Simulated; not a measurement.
**Sc³⁺ in [Ar]: an all-electron calculation**

What are the levels of the scandium ion Sc3+, how large are its shells, and how does its energy divide?

Method: non-relativistic Kohn-Sham, SCAN, spin-unpolarised, spherical densities, point nucleus. Code: a radial shooting solver on a logarithmic mesh, Libxc functionals.

## Step 1: Starting point

- element: scandium (Z = 21)
- charge: +3
- electrons: 18
- configuration: [Ar]

The outer shells:

Sc³⁺
```
[Ne] core
3s [↑↓]
3p [↑↓][↑↓][↑↓]
```

## Step 2: The calculation

Input:

```text
Z 21
configuration [Ar]
relativity non-relativistic
functional scan,scan
spin unpolarised
nucleus point
```

What does the calculation give?

The runs gave:

```
                        quantity                value
                    total energy   -759.05531 hartree
exchange-correlation share of it               5.03 %
                            −T/E               0.9992
          highest occupied level       3p, -65.409 eV
    most extended occupied level  3p, <r> = 1.13 bohr
 radius at density 0.001 e/bohr³            2.72 bohr
    maxima of the radial density                    3
         ionisation energy, NIST     73.489 (exp.) eV
```

3 principal shells are occupied and 3 maxima appear in the radial density. −T/E = 0.9992, near the virial value of 1. Minus the highest eigenvalue, 65.409 eV, is 89 % of the tabulated ionisation energy (73.489 eV); the potential of a semilocal functional falls off too fast, so its top eigenvalue is too shallow. 

**Sources of the measured values.**

From NIST: ionisation energy of Sc³⁺ 73.4894 eV.

Time and hardware: the run behind this took 0.05 s (wall time) on one thread (processor not recorded).
